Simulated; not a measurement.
# MoPd (P1) in the unnamed code: convergence with wavefunction cutoff

Aim: find how far wavefunction cutoff must go before the results for MoPd settle, at LDA. This setting moves, with any that are tied to it; all else stays.

Everything below comes from runs of the unnamed code. Logs are shortened: lines on timing, memory, paths and dates and some standing lists are left out, and cuts for length are marked.

### Step 1. The cell of the first run

The typed cell holds 2 atoms: a = 4.913 Å, b = 4.913 Å, c = 4.913 Å, α = 32.81°, β = 32.81°, γ = 32.81°.

The cell comes from a database or a generator and needn't be the stable form of this composition.

The cell isn't the ideal one: atoms moved at random, drawn with an rms of 0.05 Å.

### Step 2. With wavefunction cutoff 400 eV

Contents of input.yaml:

```yaml
crystal:
  lattice:
    - [1.3876679665, 0.801170474, 4.6447711807]
    - [-1.3876679665, 0.801170474, 4.6447711807]
    - [0.0, -1.602340948, 4.6447711807]
  atoms:
    - { symbol: Pd, position: [0.473391, 0.519248, 0.502204] }
    - { symbol: Mo, position: [-0.019476, 0.033992, -0.011218] }
hamiltonian:
  xc: lda
  pseudopotentials: { kind: paw, source: jth, xc_functional: pbe }
kpoints:
  mp_grid: { grid: [8, 8, 8] }
scf:
  occupations: { method: methfessel_paxton, width: 0.1 }
output:
  forces: true
  stress: true
  eigenvalues: true
basis:
  ecutwfc: "400 eV"
```

Potentials or basis: JTH PAW.

Started as:

```sh
dft run input.yaml --threads 2 --pin off --max-ram 5632MiB --backend cpu --events-out ev --progress --plain --runs-dir out
```

Log:

```text
Warning: basis.ecutwfc = 400 eV is below the records' recommended 1800 eV, and the density's cutoff is lower with it unless basis.ecutrho_ratio is high enough to keep the records' density cutoff: compare with a run at a higher cutoff
Warning: the checks of this Pd dataset prove no rule for summing its radial tables, as where they were carried onto another mesh than they were made on, and Gregory's rule is taken, under which a leading mesh point left out moves its sums only by what lay on the interval it spanned. That does not make them correct, and they differ from Quantum ESPRESSO's on this file; a re-export a fraction of a mesh step off can move them. hamiltonian.pseudopotentials.radial_quadrature: simpson_from_first_knot sums it by `pw.x`'s rule; on a PAW file no value gives `pw.x`'s numbers. What more to know: hamiltonian.pseudopotentials.radial_quadrature, in the input reference
Warning: the checks of this Mo dataset prove no rule for summing its radial tables, as where they were carried onto another mesh than they were made on, and Gregory's rule is taken, under which a leading mesh point left out moves its sums only by what lay on the interval it spanned. That does not make them correct, and they differ from Quantum ESPRESSO's on this file; a re-export a fraction of a mesh step off can move them. hamiltonian.pseudopotentials.radial_quadrature: simpson_from_first_knot sums it by `pw.x`'s rule; on a PAW file no value gives `pw.x`'s numbers. What more to know: hamiltonian.pseudopotentials.radial_quadrature, in the input reference
Warning: RAYON_NUM_THREADS=2 ignored (pool sized by the plan → 2); use --threads N
basis.fft_grid_basis auto: the FFT boxes are laid along the combinations [[1, 0, -1], [0, 1, -1], [0, 0, 1]] of the cell's own vectors, 2.775, 2.775 and 4.913 Å long. The dense box has 20×20×36 points. Along the cell's own vectors, as sized, it would have 36×36×36, 3.24 times as many. basis.fft_grid_basis: typed keeps the cell's own vectors: state it where this run's energies or levels are differenced outside the engine with another run's, or held beside a run that keeps those vectors.
Engine: dft, aarch64-unknown-linux-gnu
Pseudopotentials: kind: paw
Pseudopotential: Pd, paw, valence charge 18, recommended cutoff 1110 eV (normal), Pd.paw
Pseudopotential: Mo, paw, valence charge 14, recommended cutoff 1800 eV (normal), Mo.paw
Functional definition: SPW92
  exchange = slater_x
  correlation = pw_c
Crystal: 2 atoms, lattice volume = 30.983 Å³
Basis set: ecut = 400 eV, 555 PW (Γ), FFT grids on a1−a3, a2−a3, a3
Bands: 20, of which v1, the nominal top of the filled ones, is band 16 counted from 1 (15 counted from 0)
Symmetry: 1 space group operations
Space group: P1 (ITA 1), of the structure as read, at distance tolerance 3.1e-5 Å
k-points: 260 of 512 (time reversal used)
Non-local potential: Pd, projectors of the file, l = 0: 2, l = 1: 2, l = 2: 2
Non-local potential: Mo, projectors of the file, l = 0: 2, l = 1: 2, l = 2: 2
PAW form: soft (Blöchl's): semilocal exchange-correlation on the pseudo side does not see the compensation charge
PAW frozen core: Pd, regenerated for the run's functional, and the local potential with it (the file was generated under x = pbe(κ = 0.804, μ = 0.2195149727645171), c = pbe(β = 0.06672455060314922))
PAW frozen core: Mo, regenerated for the run's functional, and the local potential with it (the file was generated under x = pbe(κ = 0.804, μ = 0.2195149727645171), c = pbe(β = 0.06672455060314922))
PAW one-centre angular grid: Pd, 590 points (default); XC on 112 of its mesh's 942 points in the sphere
PAW one-centre angular grid: Mo, 590 points (default); XC on 64 Gauss nodes
Initial density: superposition of atomic densities (chi_scale 0.1, normalization cell, long waves kept (reshape's long-wave potential 0.00 eV rms))
Initial wavefunctions: pseudopotential atomic-orbital guess
Functional: x = slater, c = lda
SCF iter   1: F=—  HF=-11677.982692 eV  |F-HF|=—  |Δ(HF+E_count)|=         —  Δρ=1.09e-1  dr2=3.93e0  ethr=3.10e-3  ⟨swp⟩=9.1  Hψ=34187  notcnv=0
preconditioner: auto → Kerker (q_TF=auto, 2.743 Å⁻¹)  [metal: Δε(μ)=0.002 eV  Ē_g=5.904 eV  σ=0.100 eV  W_gap=0.02  n_scr=10 (ndim 8)  ℏωp=26.7 eV  f_vac=0.000  D(μ)=2.44/eV (n_scr^D=28)]
SCF iter   2: F=—  HF=-11677.094413 eV  |F-HF|=—  |Δ(HF+E_count)|=   8.88e-1  S|Δr|=    0.00e0  Δρ=5.66e-2  dr2=1.06e0  ethr=3.10e-3  ⟨swp⟩=2.4  Hψ=10550  notcnv=0  defer=18
SCF iter   3: F=—  HF=-11676.719174 eV  |F-HF|=—  |Δ(HF+E_count)|=   3.75e-1  S|Δr|=    0.00e0  Δρ=1.08e-2  dr2=3.25e-2  ethr=3.10e-3  ⟨swp⟩=2.1  Hψ=8148  notcnv=0  defer=18
SCF iter   4: F=—  HF=-11676.716334 eV  |F-HF|=—  |Δ(HF+E_count)|=   2.84e-3  S|Δr|=    0.00e0  Δρ=2.71e-3  dr2=2.86e-3  ethr=1.02e-4  ⟨swp⟩=2.1  Hψ=9199  notcnv=0  defer=24
SCF iter   5: F=—  HF=-11676.715983 eV  |F-HF|=—  |Δ(HF+E_count)|=   3.50e-4  S|Δr|=    0.00e0  Δρ=6.11e-4  dr2=1.77e-4  ethr=8.95e-6  ⟨swp⟩=2.6  Hψ=9349  notcnv=0  defer=24
SCF iter   6: F=—  HF=-11676.715950 eV  |F-HF|=—  |Δ(HF+E_count)|=   3.38e-5  S|Δr|=    0.00e0  Δρ=1.26e-4  dr2=5.15e-6  ethr=5.53e-7  ⟨swp⟩=2.5  Hψ=7687  notcnv=0  defer=24
SCF iter   7: F=—  HF=-11676.715948 eV  |F-HF|=—  |Δ(HF+E_count)|=   1.17e-6  S|Δr|=    0.00e0  Δρ=2.74e-5  dr2=3.55e-7  ethr=1.61e-8  ⟨swp⟩=2.4  Hψ=7981  notcnv=0  defer=24
SCF iter   8: F=-11676.715948 eV  HF=-11676.715948 eV  |F-HF|=1.15e-8  |Δ(HF+E_count)|=   6.98e-8  S|Δr|=    0.00e0  Δρ=6.71e-6  dr2=1.48e-8  ethr=3.13e-10  ⟨swp⟩=6.3  Hψ=24208  notcnv=0
SCF 1 converged in 8 iterations: F = -11676.715948 eV  dr2 = 1.48e-8
SCF converged after 8 iterations
Stability not checked: this state was not tested for a lower state beside it, because cold or Methfessel-Paxton smearing, or corrected tetrahedra, fill the levels in a way that the test cannot read (fill_not_monotonic; see scf.lower_state_search)
Free energy (F): -11676.715948 eV
Harris-Foulkes:  -11676.715948 eV  (|F-HF|=1.15e-8)
Internal energy: -11676.714161 eV  (E = F + TS)
E sigma→0 (E₀):  -11676.715502 eV
Entropy (-TS):   -0.001787 eV (-0.893 meV/atom)
Fermi energy:    21.848523 eV
--- Per-component energies (eV) ---
  E_band       = -152.294668
  E_kinetic    = 618.783202
  E_local      = -2184.409617  (includes V_loc(G=0)·N_el)
  E_nonlocal   = 131.649239
  E_hartree    = 724.756608
  E_xc         = -220.546931
  E_vxc        = -270.936793  (∫ρ·V_xc dr)
  E_paw        = -6454.356940  (= ΣΔE_a)
  E_vpaw       = 103.103755  (= ΣTr[D̂ρ^β])
  E_aug_tail   = 0.001016  (compensation charges beyond the density's cutoff)
  E_ewald      = -4293.734409
  E_core_change = 1.143671  (= ΣΔE_core)
  E_smearing   = -0.001787  (= −TS)
  E_closure    = -0.000000  (closes the sum)
  Σ components = -11676.715948   (vs F -11676.715948, Δ=0.00e0)
--- Forces (eV/Å), atoms counted from 1 ---
  atom   1  Pd    -0.01417748     0.05348214     0.21731166
  atom   2  Mo     0.01419991    -0.05348444    -0.21734945
  max |Σ_I F_I| component: 3.78e-5 eV/Å
--- Stress (GPa, compression-positive) ---
      -14.740810       0.026777      -0.017753
        0.026777     -14.544595       0.154399
       -0.017752       0.154399     -12.330213
  P = ⅓ Tr σ = -13.8719 GPa (-138.719 kbar)
--- Band table (eV; the first three rows and the last of 260) ---
  k-point 0: bands = ["-62.8217", "-39.0764", "-28.7583", "-28.3684", "-28.3672", "-13.2852", "-12.4685", "-12.4681", "14.3737", "16.3299", "18.5976", "18.5985", "19.2953", "19.4991", "19.5009", "21.7960", "21.8010", "22.3778", "24.3917", "24.3950"]
  k-point 1: bands = ["-62.8170", "-39.0498", "-28.7523", "-28.4110", "-28.3777", "-13.2611", "-12.6485", "-12.5090", "14.9112", "16.7255", "18.3796", "18.8987", "19.0204", "19.5425", "19.5709", "21.1316", "21.7068", "22.2175", "24.1706", "25.7605"]
  k-point 2: bands = ["-62.8055", "-38.9850", "-28.7377", "-28.5129", "-28.4029", "-13.2023", "-13.0698", "-12.6067", "16.2049", "17.3561", "18.1434", "18.2853", "19.4147", "19.4806", "19.7928", "20.4356", "21.5904", "23.4663", "23.6621", "27.5182"]
  k-point 259: bands = ["-62.8217", "-39.0776", "-28.7526", "-28.3684", "-28.3672", "-13.3064", "-12.4690", "-12.4686", "15.7954", "16.5265", "18.2496", "18.7108", "18.7127", "19.8663", "19.9472", "19.9785", "21.3218", "21.3249", "23.8849", "23.8905"]
```

Wall time 8 s (2 threads of Arm Neoverse V1, shared host); peak memory 0.38 GiB.

Results:

* Free energy: -11676.7159 eV
* Pressure: -13.9 GPa
* Largest force: 0.224 eV/Å
* Band gap on the k mesh: none (metal or under the smearing width)

### Step 3. With wavefunction cutoff 500 eV

Edit input.yaml of step 2 so:

```diff
@@ -20,2 +20,2 @@
 basis:
-  ecutwfc: "400 eV"
+  ecutwfc: "500 eV"
```

Potentials or basis: JTH PAW.

Started as:

```sh
dft run input.yaml --threads 2 --pin off --max-ram 5632MiB --backend cpu --events-out ev --progress --plain --runs-dir out
```

Wall time 10 s (2 threads of Arm Neoverse V1, shared host); peak memory 0.43 GiB.

Results:

| Property | Result |
| --- | --- |
| Free energy | -11676.7926 eV |
| Pressure | -14.6 GPa |
| Largest force | 0.218 eV/Å |
| Band gap on the k mesh | none (metal or under the smearing width) |

### Step 4. With wavefunction cutoff 600 eV

Edit input.yaml of step 3 so:

```diff
@@ -20,2 +20,2 @@
 basis:
-  ecutwfc: "500 eV"
+  ecutwfc: "600 eV"
```

Started as:

```sh
dft run input.yaml --threads 2 --pin off --max-ram 5632MiB --backend cpu --events-out ev --progress --plain --runs-dir out
```

It took 13 s on 2 threads of Arm Neoverse V1, shared host; peak memory 0.48 GiB.

What came out:

* Free energy: -11676.8067 eV
* Pressure: -14.6 GPa
* Largest force: 0.217 eV/Å
* Band gap on the k mesh: none (metal or under the smearing width)

### Step 5. With wavefunction cutoff 700 eV

Edit input.yaml of step 4 so:

```diff
@@ -20,2 +20,2 @@
 basis:
-  ecutwfc: "600 eV"
+  ecutwfc: "700 eV"
```

Started as:

```sh
dft run input.yaml --threads 2 --pin off --max-ram 5632MiB --backend cpu --events-out ev --progress --plain --runs-dir out
```

Run time: 17 s. Hardware: 2 threads of Arm Neoverse V1, shared host; peak memory 0.54 GiB.

What came out:

```yaml
Free_energy: -11676.8141 eV
Pressure: -14.6 GPa
Largest_force: 0.217 eV/Å
Band_gap_on_the_k_mesh: none (metal or under the smearing width)
```

### Step 6. With wavefunction cutoff 850 eV

Edit input.yaml of step 5 so:

```diff
@@ -20,2 +20,2 @@
 basis:
-  ecutwfc: "700 eV"
+  ecutwfc: "850 eV"
```

Potentials or basis: JTH PAW.

Started as:

```sh
dft run input.yaml --threads 2 --pin off --max-ram 5632MiB --backend cpu --events-out ev --progress --plain --runs-dir out
```

Wall time 22 s (2 threads of Arm Neoverse V1, shared host); peak memory 0.63 GiB.

It converged, with:

```yaml
Free_energy: -11676.8239 eV
Pressure: -14.6 GPa
Largest_force: 0.216 eV/Å
Band_gap_on_the_k_mesh: none (metal or under the smearing width)
```

### Step 7. With wavefunction cutoff 1000 eV

Edit input.yaml of step 6 so:

```diff
@@ -20,2 +20,2 @@
 basis:
-  ecutwfc: "850 eV"
+  ecutwfc: "1000 eV"
```

Started as:

```sh
dft run input.yaml --threads 2 --pin off --max-ram 5632MiB --backend cpu --events-out ev --progress --plain --runs-dir out
```

Wall time 28 s (2 threads of Arm Neoverse V1, shared host); peak memory 0.73 GiB.

The run converged. Its results:

```
Free energy            : -11676.8260 eV
Pressure               : -14.6 GPa
Largest force          : 0.216 eV/Å
Band gap on the k mesh : none (metal or under the smearing width)
```

### Step 8. With wavefunction cutoff 1200 eV

Edit input.yaml of step 7 so:

```diff
@@ -20,2 +20,2 @@
 basis:
-  ecutwfc: "1000 eV"
+  ecutwfc: "1200 eV"
```

Started as:

```sh
dft run input.yaml --threads 2 --pin off --max-ram 5632MiB --backend cpu --events-out ev --progress --plain --runs-dir out
```

Run time: 41 s. Hardware: 2 threads of Arm Neoverse V1, shared host; peak memory 0.88 GiB.

Results (log left out):

| Property | Result |
| --- | --- |
| Free energy | -11676.8290 eV |
| Pressure | -14.6 GPa |
| Largest force | 0.216 eV/Å |
| Band gap on the k mesh | none (metal or under the smearing width) |

### Step 9. With wavefunction cutoff 1400 eV

Edit input.yaml of step 8 so:

```diff
@@ -20,2 +20,2 @@
 basis:
-  ecutwfc: "1200 eV"
+  ecutwfc: "1400 eV"
```

Potentials or basis: JTH PAW.

Started as:

```sh
dft run input.yaml --threads 2 --pin off --max-ram 5632MiB --backend cpu --events-out ev --progress --plain --runs-dir out
```

Run time: 33 s. Hardware: 2 threads of Arm Neoverse V1, shared host; peak memory 0.93 GiB.

The run converged. Its results:

| Quantity | Value |
| --- | --- |
| Free energy | -11676.8299 eV |
| Pressure | -14.6 GPa |
| Largest force | 0.216 eV/Å |
| Band gap on the k mesh | none (metal or under the smearing width) |

### Step 10. With wavefunction cutoff 1700 eV

Edit input.yaml of step 9 so:

```diff
@@ -20,2 +20,2 @@
 basis:
-  ecutwfc: "1400 eV"
+  ecutwfc: "1700 eV"
```

Started as:

```sh
dft run input.yaml --threads 2 --pin off --max-ram 5632MiB --backend cpu --events-out ev --progress --plain --runs-dir out
```

It took 42 s on 2 threads of Arm Neoverse V1, shared host; peak memory 1.2 GiB.

Results (log left out):

* Free energy: -11676.8309 eV
* Pressure: -14.6 GPa
* Largest force: 0.216 eV/Å
* Band gap on the k mesh: none (metal or under the smearing width)

### Step 11. The series at a glance

| wavefunction cutoff | energy less the tightest run, at zero smearing (meV/atom) | pressure (GPa) | largest force (eV/Å) | SCF cycles | CPU time (s) | peak memory (GiB) |
| --- | --- | --- | --- | --- | --- | --- |
| 400 eV | 57.49 | -13.87 | 0.224 | 8 | 16 | 0.38 |
| 500 eV | 19.15 | -14.58 | 0.218 | 8 | 21 | 0.43 |
| 600 eV | 12.12 | -14.59 | 0.217 | 8 | 25 | 0.48 |
| 700 eV | 8.42 | -14.62 | 0.217 | 8 | 35 | 0.54 |
| 850 eV | 3.50 | -14.64 | 0.216 | 8 | 43 | 0.63 |
| 1000 eV | 2.45 | -14.64 | 0.216 | 8 | 56 | 0.73 |
| 1200 eV | 0.97 | -14.65 | 0.216 | 8 | 82 | 0.88 |
| 1400 eV | 0.54 | -14.65 | 0.216 | 8 | 66 | 0.93 |
| 1700 eV | 0.00 | -14.65 | 0.216 | 8 | 83 | 1.2 |

Against the tightest run, the energy stays within 1 meV/atom from 1200 eV on; the pressure stays within 0.1 GPa from 500 eV on; the largest force stays within 0.005 eV/Å from 500 eV on. The tightest run that finished is the yardstick and may itself not be fully converged.

Caveats: the cutoff lies under the one recommended for these potentials.
